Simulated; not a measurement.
# Ti3In: single points about a listed cell

A set of self-consistent runs on Ti3In under moves of single atoms, swapped elements, other functionals, to map its energy surface near the listed cell.

Computed with an electronic-structure code (DFT PBEsol, scalar-relativistic, plane waves, PAW, unless a step's input says otherwise).

## 1. The system as given

It takes space group I4/mmm (No. 139, tetragonal). The conventional cell has a = 4.089 Å, b = 4.089 Å, c = 8.735 Å, α = 90.00°, β = 90.00°, γ = 90.00°. Ti (site symmetry -4m2) is surrounded by 8 Ti at 2.89 to 2.99 Å and 4 In at 2.99 Å. Ti (site symmetry 4/mmm) has 4 In at 2.89 Å and 8 Ti at 2.99 Å as nearest neighbours. Around In (site symmetry 4/mmm) lie 12 Ti at 2.89 to 2.99 Å.

Coordinates:

```cif
data_structure
_symmetry_space_group_name_H-M 'P 1'
_symmetry_Int_Tables_number 1
_cell_length_a 5.2376
_cell_length_b 5.2376
_cell_length_c 5.2376
_cell_angle_alpha 134.052
_cell_angle_beta 134.052
_cell_angle_gamma 67.006
_cell_volume 73.01
loop_
_atom_site_label
_atom_site_type_symbol
_atom_site_fract_x
_atom_site_fract_y
_atom_site_fract_z
_atom_site_occupancy
Ti1 Ti 0.75000 0.25000 0.50000 1
Ti2 Ti 0.25000 0.75000 0.50000 1
Ti3 Ti 0.50000 0.50000 0.00000 1
In1 In 0.00000 0.00000 0.00000 1
```

The structure comes from the Materials Project (structure only).

## 2. Reference: the cell as listed

Input file input.yaml:

```yaml
crystal:
  lattice:
    - [-2.04427, 2.04427, 4.367369]
    - [2.04427, -2.04427, 4.367369]
    - [2.04427, 2.04427, -4.367369]
  atoms:
    - { symbol: Ti, position: [0.75, 0.25, 0.5] }
    - { symbol: Ti, position: [0.25, 0.75, 0.5] }
    - { symbol: Ti, position: [0.5, 0.5, 0.0] }
    - { symbol: In, position: [0.0, 0.0, 0.0] }
basis:
  ecutwfc: 420
kpoints:
  mp_grid: { grid: [14, 14, 14] }
hamiltonian:
  xc: pbesol
scf:
  occupations: { method: gaussian, width: 0.1 }
output:
  forces: true
  stress: true
  eigenvalues: true
  populations: true
```

Log, shortened:

```text
Warning: RAYON_NUM_THREADS=1 ignored (pool sized by the plan → 1); use --threads N
[...]
Pseudopotentials: kind: paw
Pseudopotential: Ti, paw, valence charge 12, recommended cutoff 420 eV (normal), Ti.paw
Pseudopotential: In, paw, valence charge 13, recommended cutoff 420 eV (normal), In.paw
Functional definition: PBEsol
[...]
Crystal: 4 atoms, lattice volume = 73.006 Å³
Basis set: ecut = 420 eV, 1403 PW (Γ), exchange–correlation on 72×72×72 points (8 copies of the dense FFT grid, shifted against one another)
Bands: 30, of which v1, the nominal top of the filled ones, is band 25 counted from 1 (24 counted from 0)
Symmetry: 16 space group operations
Space group: I4/mmm (ITA 139), of the structure as read, at distance tolerance 4.2e-5 Å
k-points: 244 of 2744
[...]
SCF iter   1: F=—  HF=-12947.757767 eV  |F-HF|=—  |Δ(HF+E_count)|=         —  Δρ=9.96e-3  dr2=8.46e-2  ethr=1.77e-3  ⟨swp⟩=4.4  Hψ=29623  notcnv=0
[...]
SCF iter   7: F=-12947.739212 eV  HF=-12947.739212 eV  |F-HF|=9.90e-9  |Δ(HF+E_count)|=   3.15e-8  Δρ=4.04e-6  dr2=1.48e-8  ethr=2.04e-10  ⟨swp⟩=7.1  Hψ=27199  notcnv=0
the search or the solves at the SCF's close seem to have found levels that the self-consistency loop had missed (the run counts 1). By its estimate they hold under 1e-12 electrons; where the run keeps them, the occupations were computed again with them
[...]
SCF converged after 7 iterations
Free energy (F): -12947.739212 eV
[...]
E sigma→0 (E₀):  -12947.730457 eV
Entropy (-TS):   -0.017510 eV (-4.378 meV/atom)
Fermi energy:    13.101972 eV
[...]
--- Forces (eV/Å), atoms counted from 1 ---
  atom   1  Ti    -0.00000000    -0.00000000     0.00000000
  atom   2  Ti    -0.00000000    -0.00000000     0.00000000
  atom   3  Ti     0.00000000    -0.00000000     0.00000000
  atom   4  In    -0.00000000     0.00000000    -0.00000000
[...]
--- Stress (GPa, compression-positive) ---
       -4.998478       0.000000      -0.000000
        0.000000      -4.998478       0.000000
        0.000000       0.000000      -4.320038
  P = ⅓ Tr σ = -4.7723 GPa (-47.723 kbar)
--- Band table (eV; the first three rows and the last of 244) ---
[...]
--- Löwdin populations: 4 sites ---
  site symbol       q [e]
     0     Ti     11.5812
     1     Ti     11.5812
     2     Ti     11.5329
     3     In     13.9876
  spilling = 0.006473 (of n_electrons = 49.000000)
```

Wall time 17 s (1 thread of an x86-64 CPU, shared host); peak memory 0.68 GiB.

Site by site:

```tsv
atom	Löwdin electrons
Ti1	11.58
Ti2	11.58
Ti3	11.53
In4	13.99
```

The Löwdin counts miss 0.32 of the 49 electrons, which the atomic orbitals do not span, so they are no charges.

## 3. One element swapped, cell strained: In → Ga, first probe

Against the listed cell: Ga takes all sites of In, and lengths are scaled by 0.981 as a first guess of the size; strain xx, yy, zz, yz, xz, xy = +2.7, +2.7, +2.7, +0.0, +0.0, +0.0 %.

Input file input.yaml:

```yaml
crystal:
  lattice:
    - [-2.0590814263, 2.0590814263, 4.3990120629]
    - [2.0590814263, -2.0590814263, 4.3990120629]
    - [2.0590814263, 2.0590814263, -4.3990120629]
  atoms:
    - { symbol: Ti, position: [0.75, 0.25, 0.5] }
    - { symbol: Ti, position: [0.25, 0.75, 0.5] }
    - { symbol: Ti, position: [0.5, 0.5, 0.0] }
    - { symbol: Ga, position: [0.0, 0.0, 0.0] }
basis:
  ecutwfc: 420
kpoints:
  mp_grid: { grid: [6, 6, 6] }
hamiltonian:
  xc: pbesol
scf:
  occupations: { method: gaussian, width: 0.1 }
output:
  forces: true
  stress: true
  eigenvalues: true
```

Log, shortened:

```text
[...]
SCF converged after 7 iterations
Free energy (F): -11165.644356 eV
[...]
E sigma→0 (E₀):  -11165.634660 eV
Entropy (-TS):   -0.019392 eV (-4.848 meV/atom)
Fermi energy:    11.372993 eV
[...]
--- Forces (eV/Å), atoms counted from 1 ---
  atom   1  Ti     0.00000000    -0.00000000     0.00000000
  atom   2  Ti     0.00000000    -0.00000000     0.00000000
  atom   3  Ti     0.00000000     0.00000000     0.00000000
  atom   4  Ga     0.00000000     0.00000000     0.00000000
[...]
--- Stress (GPa, compression-positive) ---
      -15.929194       0.000000       0.000000
        0.000000     -15.929194      -0.000000
        0.000000      -0.000000     -13.608703
  P = ⅓ Tr σ = -15.1557 GPa (-151.557 kbar)
--- Band table (eV; the first three rows and the last of 30) ---
[...]
```

Run time: 2.1 s. Hardware: 1 thread of an x86-64 CPU, shared host; peak memory 0.44 GiB.

## 4. Substitution of an element, cell strained: In → Ga

Edit input.yaml of step 3 so:

```diff
@@ -13,3 +13,3 @@
 kpoints:
-  mp_grid: { grid: [6, 6, 6] }
+  mp_grid: { grid: [14, 14, 14] }
 hamiltonian:
```

Log, shortened:

```text
Warning: RAYON_NUM_THREADS=1 ignored (pool sized by the plan → 1); use --threads N
[...]
[... 2 set-up lines as earlier in the session ...]
Pseudopotential: Ga, paw, valence charge 13, recommended cutoff 420 eV (normal), Ga.paw
[... 1 set-up line as earlier in the session ...]
[...]
Crystal: 4 atoms, lattice volume = 74.604 Å³
Basis set: ecut = 420 eV, 1443 PW (Γ), exchange–correlation on 72×72×72 points (8 copies of the dense FFT grid, shifted against one another)
Bands: 30, of which v1, the nominal top of the filled ones, is band 25 counted from 1 (24 counted from 0)
[... 2 set-up lines as earlier in the session ...]
k-points: 244 of 2744
[...]
SCF iter   1: F=—  HF=-11165.654187 eV  |F-HF|=—  |Δ(HF+E_count)|=         —  Δρ=7.81e-3  dr2=4.23e-2  ethr=1.77e-3  ⟨swp⟩=4.7  Hψ=28853  notcnv=0
[...]
SCF iter   7: F=-11165.643859 eV  HF=-11165.643859 eV  |F-HF|=1.27e-8  |Δ(HF+E_count)|=   3.66e-8  Δρ=5.37e-6  dr2=2.43e-8  ethr=2.04e-10  ⟨swp⟩=6.8  Hψ=29121  notcnv=0
[...]
SCF converged after 7 iterations
Free energy (F): -11165.643859 eV
[...]
E sigma→0 (E₀):  -11165.633879 eV
Entropy (-TS):   -0.019959 eV (-4.990 meV/atom)
Fermi energy:    11.360520 eV
[...]
--- Forces (eV/Å), atoms counted from 1 ---
  atom   1  Ti     0.00000000     0.00000000     0.00000000
  atom   2  Ti     0.00000000     0.00000000     0.00000000
  atom   3  Ti     0.00000000     0.00000000     0.00000000
  atom   4  Ga     0.00000000     0.00000000    -0.00000000
[...]
--- Stress (GPa, compression-positive) ---
      -15.860312      -0.000000       0.000000
       -0.000000     -15.860312       0.000000
       -0.000000      -0.000000     -13.919178
  P = ⅓ Tr σ = -15.2133 GPa (-152.133 kbar)
--- Band table (eV; the first three rows and the last of 244) ---
[...]
```

It took 14 s on 1 thread of an x86-64 CPU, shared host; peak memory 0.72 GiB.

## 5. Functional and cell changed: LDA

What differs from the listed cell: strain xx, yy, zz, yz, xz, xy = -3.2, -3.2, -3.2, +0.0, +0.0, +0.0 %.

Input file input.yaml:

```yaml
crystal:
  lattice:
    - [-1.9789146881, 1.9789146881, 4.2277442131]
    - [1.9789146881, -1.9789146881, 4.2277442131]
    - [1.9789146881, 1.9789146881, -4.2277442131]
  atoms:
    - { symbol: Ti, position: [0.75, 0.25, 0.5] }
    - { symbol: Ti, position: [0.25, 0.75, 0.5] }
    - { symbol: Ti, position: [0.5, 0.5, 0.0] }
    - { symbol: In, position: [0.0, 0.0, 0.0] }
basis:
  ecutwfc: 420
kpoints:
  mp_grid: { grid: [14, 14, 14] }
hamiltonian:
  xc: lda
scf:
  occupations: { method: gaussian, width: 0.1 }
output:
  forces: true
  stress: true
  eigenvalues: true
```

Log, shortened:

```text
Warning: RAYON_NUM_THREADS=1 ignored (pool sized by the plan → 1); use --threads N
[...]
[... 3 set-up lines as earlier in the session ...]
Functional definition: SPW92
[...]
Crystal: 4 atoms, lattice volume = 66.225 Å³
Basis set: ecut = 420 eV, 1339 PW (Γ)
Bands: 30, of which v1, the nominal top of the filled ones, is band 25 counted from 1 (24 counted from 0)
[... 1 set-up line as earlier in the session ...]
Space group: I4/mmm (ITA 139), of the structure as read, at distance tolerance 4.0e-5 Å
k-points: 244 of 2744
[...]
SCF iter   1: F=—  HF=-12808.841367 eV  |F-HF|=—  |Δ(HF+E_count)|=         —  Δρ=9.75e-3  dr2=5.79e-2  ethr=1.77e-3  ⟨swp⟩=4.5  Hψ=29455  notcnv=0
[...]
SCF iter   7: F=-12808.829272 eV  HF=-12808.829272 eV  |F-HF|=3.48e-9  |Δ(HF+E_count)|=   1.78e-8  Δρ=3.17e-6  dr2=7.00e-9  ethr=2.04e-10  ⟨swp⟩=4.0  Hψ=21759  notcnv=0
[...]
SCF converged after 7 iterations
Free energy (F): -12808.829272 eV
[...]
E sigma→0 (E₀):  -12808.820328 eV
Entropy (-TS):   -0.017888 eV (-4.472 meV/atom)
Fermi energy:    14.537984 eV
[...]
--- Forces (eV/Å), atoms counted from 1 ---
  atom   1  Ti     0.00000000     0.00000000     0.00000000
  atom   2  Ti     0.00000000     0.00000000     0.00000000
  atom   3  Ti     0.00000000     0.00000000     0.00000000
  atom   4  In     0.00000000     0.00000000     0.00000000
[...]
--- Stress (GPa, compression-positive) ---
        2.207875       0.000000       0.000000
        0.000000       2.207875       0.000000
        0.000000      -0.000000       2.561855
  P = ⅓ Tr σ = 2.3259 GPa (23.259 kbar)
--- Band table (eV; the first three rows and the last of 244) ---
[...]
```

Run time: 12 s. Hardware: 1 thread of an x86-64 CPU, shared host; peak memory 0.67 GiB.

## 6. One atom moved

What differs from the listed cell: atom 2 (Ti) moved by 0.15 Å.

Input file input.yaml:

```yaml
crystal:
  lattice:
    - [-2.04427, 2.04427, 4.367369]
    - [2.04427, -2.04427, 4.367369]
    - [2.04427, 2.04427, -4.367369]
  atoms:
    - { symbol: Ti, position: [0.75, 0.25, 0.5] }
    - { symbol: Ti, position: [0.25, 0.786687913, 0.536687913] }
    - { symbol: Ti, position: [0.5, 0.5, 0.0] }
    - { symbol: In, position: [0.0, 0.0, 0.0] }
basis:
  ecutwfc: 420
kpoints:
  mp_grid: { grid: [12, 12, 12] }
hamiltonian:
  xc: pbesol
scf:
  occupations: { method: gaussian, width: 0.1 }
output:
  forces: true
  stress: true
  eigenvalues: true
```

Log, shortened:

```text
Warning: RAYON_NUM_THREADS=1 ignored (pool sized by the plan → 1); use --threads N
[...]
[... 4 set-up lines as earlier in the session ...]
[...]
Crystal: 4 atoms, lattice volume = 73.006 Å³
Basis set: ecut = 420 eV, 1403 PW (Γ), exchange–correlation on 72×72×72 points (8 copies of the dense FFT grid, shifted against one another)
Bands: 30, of which v1, the nominal top of the filled ones, is band 25 counted from 1 (24 counted from 0)
Symmetry: 2 space group operations
Space group: Cm (ITA 8), of the structure as read, at distance tolerance 4.2e-5 Å
k-points: 476 of 1728 (time reversal used)
[...]
SCF iter   1: F=—  HF=-12947.678124 eV  |F-HF|=—  |Δ(HF+E_count)|=         —  Δρ=9.80e-3  dr2=7.89e-2  ethr=1.77e-3  ⟨swp⟩=4.3  Hψ=57871  notcnv=0
[...]
SCF iter   7: F=-12947.660125 eV  HF=-12947.660125 eV  |F-HF|=9.24e-9  |Δ(HF+E_count)|=   3.45e-8  Δρ=4.12e-6  dr2=1.41e-8  ethr=2.04e-10  ⟨swp⟩=7.1  Hψ=52752  notcnv=0
[...]
SCF converged after 7 iterations
Free energy (F): -12947.660125 eV
[...]
E sigma→0 (E₀):  -12947.650873 eV
Entropy (-TS):   -0.018503 eV (-4.626 meV/atom)
Fermi energy:    13.100197 eV
[...]
--- Forces (eV/Å), atoms counted from 1 ---
  atom   1  Ti     0.52765545     0.00000000     0.01871980
  atom   2  Ti    -1.05507256     0.00000000     0.00498187
  atom   3  Ti     0.26988699     0.00000000     0.03612842
  atom   4  In     0.25753095     0.00000000    -0.05983191
[...]
--- Stress (GPa, compression-positive) ---
       -4.509869       0.000000      -0.882841
        0.000000      -4.612574       0.000000
       -0.882841       0.000000      -3.998141
  P = ⅓ Tr σ = -4.3735 GPa (-43.735 kbar)
--- Band table (eV; the first three rows and the last of 476) ---
[...]
```

Run time: 43 s. Hardware: 1 thread of an x86-64 CPU, shared host; peak memory 1.1 GiB.

## 7. Results

```
step                                                case  energy (meV/atom)  pressure (GPa)  largest force (eV/Å)  gap on the mesh (eV)
                                             listed cell                  0            -4.8                  0.00                  0.00
   4  substitution of an element, cell strained: In → Ga                n/a           -15.2                  0.00                  0.00
   5                    functional and cell changed: LDA                n/a             2.3                  0.00                  0.00
   6                                      one atom moved             +19.9*            -4.4                  1.06                  0.00
```

Energies are counted from the listed cell, with the smearing taken to zero; a star marks another k mesh, which can shift energies by itself, so starred rows don't rank against the others. Other atoms or functionals have another zero of energy (n/a). A gap of 0.00 means none on the mesh at this level.

**Reading.** The listed cell carries -4.8 GPa and forces up to 0.00 eV/Å at this level, so it is not this functional's equilibrium. 
